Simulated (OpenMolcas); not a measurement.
# Os⁴⁺ among point charges: CASSCF and CASPT2 levels and susceptibility

How does a field of 2 point charges split the states of Os⁴⁺, and what χT follows?

Method: state-averaged CASSCF and CASPT2, spin-orbit coupling by RASSI with atomic mean-field integrals. Code: OpenMolcas 26.06.

### 1 Starting point

| Quantity | Value |
| --- | --- |
| Species | Os⁴⁺ (osmium, Z = 76, 72 electrons) |
| Basis | ANO-RCC-VTZP [8s7p5d3f2g1h], 104 functions |
| Scalar Hamiltonian | DKH2, point nucleus |
| Inactive shells | 1s 2s 2p 3s 3p 3d 4s 4p 4d 4f 5s 5p |
| Active space | 4 electrons in 5 orbitals (5d) |
| Some configurations of this space | 5d4 |
| Orbitals | optimised for each spin and parity, averaged over all roots |

Outer shells as boxes (Hund's rule):

5d4
```
5d [↑ ][↑ ][↑ ][↑ ][  ]
```

The ion sits among 2 point charges of -2 e arranged as a linear pair (D∞h), 1.84 Å from the ion.

Each step is its own input file, run in one work folder so that later steps find the files of earlier ones. Labels, J, g values, rates, χT and fits are worked out afterwards by a script from the matrices that RASSI stores. The input lists half of the charges; inversion (Group=XYZ) makes the rest.

### 2 One- and two-electron integrals

File a.inp:

```
&GATEWAY
Coord
1

Os 0.0 0.0 0.0
Basis=ANO-RCC-VTZP
Group=XYZ
NoMove
AngMom=0.0 0.0 0.0
AMFI
XField
1 Angstrom 0
0.000000 0.000000 1.840000 -2.000000
&SEWARD
```

The program printed:

```text
Basis set label: OS.ANO-RCC...8S7P5D3F2G1H.

      Electronic valence basis set:
      ------------------
      Associated Effective Charge  76.000000 au
      Associated Actual Charge     76.000000 au
      Nuclear Model: Point charge

      Shell  nPrim  nBasis  Cartesian Spherical Contaminant
         s      24       8        X
         p      21       7        X
         d      15       5                 X
         f      11       3                 X
         g       4       2                 X
         h       2       1                 X
                  Relativistic Douglas-Kroll-Hess integrals:
                    - DKH order of Hamiltonian: 2
                    - DKH order of Properties : 0
                  Atomic mean-field integrals
```

### 3 CASSCF: quintets of even parity, 5 roots

File a.inp:

```
&RASSCF
FileOrb=start.orb
Symmetry=1
Spin=5
nActEl=4 0 0
Inactive=15 19
Ras2=5 0
CIRoot=5 5 1
SDav=5
CIMx=300
Iter=120 100
PrWF=0.3
OrbListing=Nothing
MaxOrb=0
>>> COPY $Project.JobIph JOB001
```

start.orb holds the contracted functions of the basis, ordered by shell, or the orbitals of the step before.

The program printed, shortened:

```text
[...]
      Number of active orbitals                  5
[...]
      Spin quantum number                      2.0
[...]
      Active orbitals                            5   0
[...]
      Number of CSFs                             5
      Number of root(s) required                 5
[...]
      Convergence after 11 iterations
[...]
      Natural orbitals and occupation numbers for root  1
      sym 1:  -0.000000   1.000000   1.000000   1.000000   1.000000
      Natural orbitals and occupation numbers for root  2
      sym 1:   1.000000   1.000000   1.000000   0.000000   1.000000
      Natural orbitals and occupation numbers for root  3
      sym 1:   1.000000   0.000000   1.000000   1.000000   1.000000
::    RASSCF root number  1 Total energy: -17239.01178213
::    RASSCF root number  2 Total energy: -17238.98316252
::    RASSCF root number  3 Total energy: -17238.98316252
::    RASSCF root number  4 Total energy: -17238.90703201
::    RASSCF root number  5 Total energy: -17238.90703201
```

### 4 Reference wave functions, triplets of even parity, 45 roots

File a.inp:

```
&RASSCF
FileOrb=start.orb
Symmetry=1
Spin=3
nActEl=4 0 0
Inactive=15 19
Ras2=5 0
CIRoot=45 45 1
SDav=45
CIMx=300
Iter=120 100
PrWF=0.3
OrbListing=Nothing
MaxOrb=0
>>> COPY $Project.JobIph JOB002
```

The program printed, shortened:

```text
[...]
      Number of active orbitals                  5
[...]
      Spin quantum number                      1.0
[...]
      Active orbitals                            5   0
[...]
      Number of CSFs                            45
      Number of root(s) required                45
[...]
      Convergence after  7 iterations
[...]
      Natural orbitals and occupation numbers for root  1
      sym 1:   0.109996   0.565507   1.379495   0.565507   1.379495
      Natural orbitals and occupation numbers for root  2
      sym 1:   0.109996   0.565507   1.379495   0.565507   1.379495
      Natural orbitals and occupation numbers for root  3
      sym 1:   0.154342   0.508829   1.413650   0.509351   1.413828
::    RASSCF root number  1 Total energy: -17238.95629878
::    RASSCF root number  2 Total energy: -17238.95629878
::    RASSCF root number  3 Total energy: -17238.95178840
[...]
::    RASSCF root number 27 Total energy: -17238.82488477
::    RASSCF root number 28 Total energy: -17238.82488477
::    RASSCF root number 29 Total energy: -17238.82479401
::    RASSCF root number 30 Total energy: -17238.82479401
```

### 5 CASSCF: singlets of even parity, 50 roots

File a.inp:

```
&RASSCF
FileOrb=start.orb
Symmetry=1
Spin=1
nActEl=4 0 0
Inactive=15 19
Ras2=5 0
CIRoot=50 50 1
SDav=50
CIMx=300
Iter=120 100
PrWF=0.3
OrbListing=Nothing
MaxOrb=0
>>> COPY $Project.JobIph JOB003
```

The program printed, shortened:

```text
[...]
      Number of active orbitals                  5
[...]
      Spin quantum number                      0.0
[...]
      Active orbitals                            5   0
[...]
      Number of CSFs                            50
      Number of root(s) required                50
[...]
      Convergence after  7 iterations
[...]
      Natural orbitals and occupation numbers for root  1
      sym 1:   0.192361   0.238005   1.688637   0.192361   1.688637
      Natural orbitals and occupation numbers for root  2
      sym 1:   0.506365   0.111074   1.438098   0.506365   1.438098
      Natural orbitals and occupation numbers for root  3
      sym 1:   0.506365   0.111074   1.438098   0.506365   1.438098
::    RASSCF root number  1 Total energy: -17238.92959563
::    RASSCF root number  2 Total energy: -17238.91186398
::    RASSCF root number  3 Total energy: -17238.91186398
[...]
::    RASSCF root number 27 Total energy: -17238.79261560
::    RASSCF root number 28 Total energy: -17238.79188998
::    RASSCF root number 29 Total energy: -17238.79188998
::    RASSCF root number 30 Total energy: -17238.77418513
```

### 6 State interaction with spin-orbit coupling

File a.inp:

```
&RASSI
NrOfJobIphs=3 5 45 50
1 2 3 4 5
1 2 3 4 5 6 7 8 9 10 11 12 13 14 15 16 17 18 19 20 21 22 23 24 25 26 27
28 29 30 31 32 33 34 35 36 37 38 39 40 41 42 43 44 45
1 2 3 4 5 6 7 8 9 10 11 12 13 14 15 16 17 18 19 20 21 22 23 24 25 26 27
28 29 30 31 32 33 34 35 36 37 38 39 40 41 42 43 44 45 46 47 48 49 50
IphNames
JOB001
JOB002
JOB003
EJob
SpinOrbit
DIPRint=1.0
SOCoupling=1000.0
Subsets=2
Property=9
'ANGMOM' 1 'ANGMOM' 2 'ANGMOM' 3 'MLTPL  1' 1 'MLTPL  1' 2 'MLTPL  1' 3
'AMFI' 1 'AMFI' 2 'AMFI' 3
SOProperty=3
'ANGMOM' 1 'ANGMOM' 2 'ANGMOM' 3
```

The program printed:

```text
SPIN-FREE ENERGIES:
  (Shifted by EMIN (a.u.) =     -17239.0117821340)

 SF State       Relative EMIN(au)   Rel lowest level(eV)    D:o, cm**(-1)      L_eff

     1             0.0000000000        0.0000000000              0.0000         1.8
     2             0.0286196164        0.7787794371           6281.2798         1.9
     3             0.0286196164        0.7787794371           6281.2798         1.9
     6             0.0554833532        1.5097789536          12177.1885         4.0
     7             0.0554833532        1.5097789536          12177.1885         4.0
     8             0.0599937319        1.6325126111          13167.1022         2.5
     9             0.0599937319        1.6325126111          13167.1022         2.5
    10             0.0781445962        2.1264227889          17150.7564         4.0
    11             0.0781445962        2.1264227889          17150.7564         4.0
    51             0.0821865077        2.2364088044          18037.8535         3.5
    12             0.0885125346        2.4085487659          19426.2559         4.6
    13             0.0885125346        2.4085487659          19426.2559         4.6
    14             0.0972098960        2.6452160273          21335.1061         1.9
    52             0.0999181526        2.7189114429          21929.4997         3.3
    53             0.0999181526        2.7189114429          21929.4997         3.3
     4             0.1047501255        2.8503961251          22989.9952         2.0
     5             0.1047501255        2.8503961251          22989.9952         2.0
    16             0.1060301169        2.8852264643          23270.9208         3.0
    15             0.1060301169        2.8852264643          23270.9208         3.0
    17             0.1123220353        3.0564382866          24651.8373         3.2
    54             0.1128443194        3.0706503596          24766.4654         4.1
    55             0.1128443194        3.0706503596          24766.4654         4.1
    18             0.1152336068        3.1356661833          25290.8534         3.8
    19             0.1152336068        3.1356661833          25290.8534         3.8
    20             0.1193603479        3.2479605281          26196.5683         5.0
    21             0.1193603479        3.2479605281          26196.5683         5.0
    56             0.1224448282        3.3318935139          26873.5335         5.9
    57             0.1224448282        3.3318935139          26873.5335         5.9
    22             0.1323914891        3.6025559455          29056.5733         4.6
    23             0.1384334793        3.7669668739          30382.6368         3.4
    24             0.1384334793        3.7669668739          30382.6368         3.4
    58             0.1440413399        3.9195645355          31613.4200         4.3
    59             0.1440413399        3.9195645355          31613.4200         4.3
    60             0.1459840263        3.9724277257          32039.7904         2.0
    25             0.1461042668        3.9756996356          32066.1801         3.2
    26             0.1461042668        3.9756996356          32066.1801         3.2
    61             0.1492373479        4.0609551167          32753.8119         5.8
    62             0.1492373479        4.0609551167          32753.8119         5.8
    63             0.1636130468        4.4521378123          35908.9131         3.4
    64             0.1636130468        4.4521378123          35908.9131         3.4
Eigenvalues of complex Hamiltonian:
   -----------------------------------
  (Shifted by EMIN (a.u.) =     -17239.0117821340)

 SO State       Relative EMIN(au)   Rel lowest level(eV)    D:o, cm**(-1)     J-value

     1            -0.0277732470        0.0000000000              0.0000         1.3
     2            -0.0212478358        0.1775654837           1432.1622         1.5
     3            -0.0212478358        0.1775654836           1432.1622         1.5
     4            -0.0153398209        0.3383307602           2728.8216         1.9
     5            -0.0153398209        0.3383307596           2728.8216         1.9
     6             0.0120768409        1.0843761340           8746.0834         2.3
     7             0.0130325250        1.1103816235           8955.8318         2.2
     8             0.0130325250        1.1103816235           8955.8318         2.2
     9             0.0137422189        1.1296933787           9111.5916         2.3
    10             0.0137422189        1.1296933787           9111.5916         2.3
    11             0.0170007341        1.2183620936           9826.7530         3.4
    12             0.0190684321        1.2746270207          10280.5602         3.2
    13             0.0190684321        1.2746270209          10280.5602         3.2
    14             0.0194002765        1.2836569668          10353.3917         2.6
    15             0.0194002764        1.2836569653          10353.3917         2.6
    16             0.0332599252        1.6607972223          13395.2330         2.4
    17             0.0332599252        1.6607972230          13395.2330         2.4
    18             0.0354656225        1.7208173027          13879.3276         2.1
    19             0.0354656225        1.7208173026          13879.3276         2.1
    20             0.0437442269        1.9460896063          15696.2712         2.6
    21             0.0437442269        1.9460896063          15696.2712         2.6
    22             0.0484125784        2.0731219212          16720.8559         2.2
    23             0.0493820450        2.0995024505          16933.6293         2.3
    24             0.0493820450        2.0995024505          16933.6293         2.3
    25             0.0524700282        2.1835307556          17611.3632         2.8
    26             0.0524700284        2.1835307590          17611.3633         2.8
    27             0.0667309343        2.5715897775          20741.2703         2.1
    28             0.0667309343        2.5715897775          20741.2703         2.1
    29             0.0692381896        2.6398156710          21291.5493         3.1
    30             0.0692943493        2.6413438544          21303.8749         3.8
    31             0.0692943493        2.6413438545          21303.8749         3.8
    32             0.0693945856        2.6440714229          21325.8742         2.2
    33             0.0785741622        2.8938604289          23340.5584         3.5
    34             0.0785741623        2.8938604290          23340.5584         3.5
    35             0.0788491941        2.9013444261          23400.9209         3.4
    36             0.0788491941        2.9013444260          23400.9209         3.4
    37             0.0804033429        2.9436349691          23742.0172         2.3
    38             0.0804033429        2.9436349691          23742.0172         2.3
    39             0.0823716029        2.9971940545          24174.0003         2.3
    40             0.0826411391        3.0045285058          24233.1567         3.0
    41             0.0826411391        3.0045285058          24233.1567         3.0
Weights of the five most important spin-orbit-free states for each spin-orbit state.

 SO State  Total energy (au)           Spin-free states, spin, and weights
 -------------------------------------------------------------------------------------------------------
    1        -0.027773       1 2.0  0.5843    2 2.0  0.1202    3 2.0  0.1202   14 1.0  0.0928   26 1.0  0.0117
    2        -0.021248       1 2.0  0.7008    3 2.0  0.1499    2 2.0  0.0594   14 1.0  0.0564   26 1.0  0.0081
    3        -0.021248       1 2.0  0.7008    2 2.0  0.1499    3 2.0  0.0594   14 1.0  0.0564   25 1.0  0.0081
    4        -0.015340       1 2.0  0.7601    8 1.0  0.0773    9 1.0  0.0773    3 2.0  0.0237    2 2.0  0.0237
    5        -0.015340       1 2.0  0.7601    9 1.0  0.0773    8 1.0  0.0773    2 2.0  0.0237    3 2.0  0.0237
    6         0.012077       3 2.0  0.4336    2 2.0  0.4336    5 2.0  0.0188    4 2.0  0.0188   26 1.0  0.0184
    7         0.013033       3 2.0  0.1815    2 2.0  0.1815    7 1.0  0.1491   10 1.0  0.0860   11 1.0  0.0860
    8         0.013033       2 2.0  0.1815    3 2.0  0.1815    6 1.0  0.1491   10 1.0  0.0860   11 1.0  0.0860
    9         0.013742       2 2.0  0.5295    3 2.0  0.3782    1 2.0  0.0242   17 1.0  0.0204   27 1.0  0.0180
   10         0.013742       3 2.0  0.5295    2 2.0  0.3782    1 2.0  0.0242   17 1.0  0.0204   27 1.0  0.0180
   11         0.017001       1 2.0  0.3097    3 2.0  0.2228    2 2.0  0.2228   27 1.0  0.0369    9 1.0  0.0332
   12         0.019068       3 2.0  0.5578    1 2.0  0.1603    9 1.0  0.0893    2 2.0  0.0711   18 1.0  0.0365
```

These steps: 30 s of run time, 1 thread, shared host.

Spin-free states, with their symmetry labels:

| state | degeneracy | E (cm-1) | free-ion L (%) |
| --- | --- | --- | --- |
| 5Sigma | 1 | 0 | D (100) |
| 5Pi | 2 | 6281 | D (100) |
| 3Phi | 2 | 12177 | H (37) |
| 3Pi | 2 | 13167 | D (40) |
| 3Delta | 2 | 17151 | H (40) |
| 1Sigma | 1 | 18038 | G (55) |
| 3Gamma | 2 | 19426 | H (63) |
| 3Sigma | 1 | 21335 | P (58) |
| 1Phi | 2 | 21929 | F (71) |
| 5Delta | 2 | 22990 | D (100) |
| 3Delta | 2 | 23271 | F (60) |
| 3Sigma | 1 | 24652 | G (60) |
| 1Pi | 2 | 24766 | G (72) |
| 3Pi | 2 | 25291 | H (46) |
| 3H | 2 | 26197 | H (100) |
| 1I | 2 | 26874 | I (100) |
| 3Sigma | 1 | 29057 | H (89) |
| 3Phi | 2 | 30383 | F (76) |
| 1Delta | 2 | 31613 | G (70) |
| 1Sigma | 1 | 32040 | S (47) |
| 3Pi | 2 | 32066 | P (39) |
| 1H | 2 | 32754 | I (100) |
| 1Delta | 2 | 35909 | F (38) |
| 1Gamma | 2 | 36051 | I (89) |

With spin-orbit coupling:

| E (cm-1) | Degeneracy | 2S+1 | g |
| --- | --- | --- | --- |
| 0.0 | 1 | 5 |  |
| 1432 | 2 | 5 | 0.00 0.00 3.96 |
| 2729 | 2 | 5 | 0.00 0.00 7.48 |
| 8746 | 1 | 5 |  |
| 8956 | 2 | 3 | 0.00 0.00 7.97 |
| 9112 | 2 | 5 | 0.00 0.00 5.01 |
| 9827 | 1 | 5 |  |
| 10281 | 2 | 5 | 0.00 0.00 2.72 |
| 10353 | 2 | 5 | 0.00 0.00 5.84 |
| 13395 | 2 | 3 | 0.00 0.00 5.58 |
| 13879 | 2 | 5 | 0.00 0.00 7.93 |
| 15696 | 2 | 3 | 0.00 0.00 9.79 |
| 16721 | 1 | 3 |  |
| 16934 | 2 | 3 | 0.00 0.00 2.05 |
| 17611 | 2 | 3 | 0.00 0.00 2.90 |
| 20741 | 2 | 3 | 0.00 0.00 8.23 |
| 21292 | 1 | 1 |  |
| 21304 | 2 | 3 | 0.00 0.00 7.57 |
| 21326 | 1 | 5 |  |
| 23341 | 2 | 3 | 0.00 0.00 4.06 |
| 23401 | 2 | 3 | 0.00 0.00 1.72 |
| 23742 | 2 | 3 | 0.00 0.00 11.73 |
| 24174 | 1 | 5 |  |
| 24233 | 2 | 3 | 0.00 0.00 5.01 |

The table of states holds 24 of 58 computed; the rest, higher up, is left out. Principal g values are given for doublets only; a zero marks a field direction without first-order Zeeman splitting.

Powder χT (cm³ K/mol): 0.00 at 2 K, 0.01 at 5 K, 0.01 at 10 K, 0.02 at 20 K, 0.06 at 50 K, 0.12 at 100 K, 0.18 at 150 K, 0.24 at 200 K, 0.30 at 250 K, 0.35 at 300 K.

Orbitals of the lowest block (energies include the constant potential of the surroundings):

| shell | space | energy (hartree) | mean occupation | ⟨r²⟩ (bohr²) |
| --- | --- | --- | --- | --- |
| 1s | inactive | -2724.3852 | 2.000 | 0.000402 |
| 2s | inactive | -480.6645 | 2.000 | 0.00656 |
| 2p | inactive | -420.4909 | 6.000 | 0.00546 |
| 3s | inactive | -114.7019 | 2.000 | 0.0428 |
| 3p | inactive | -96.6031 | 6.000 | 0.0435 |
| 3d | inactive | -75.4513 | 10.000 | 0.0364 |
| 4s | inactive | -25.9234 | 2.000 | 0.211 |
| 4p | inactive | -19.8462 | 6.000 | 0.239 |
| 4d | inactive | -11.9697 | 10.000 | 0.277 |
| 4f | inactive | -3.2037 | 14.000 | 0.368 |
| 5s | inactive | -4.5155 | 2.000 | 1.15 |
| 5p | inactive | -2.8116 | 6.000 | 1.50 |
| 5d | RAS2 |  | 4.000 | 2.86 |

(Part 1 of 2 ends here.)

Of two timed runs behind this, the shorter took 30 s of wall time and the longer 36 s, on one thread (processor not recorded).
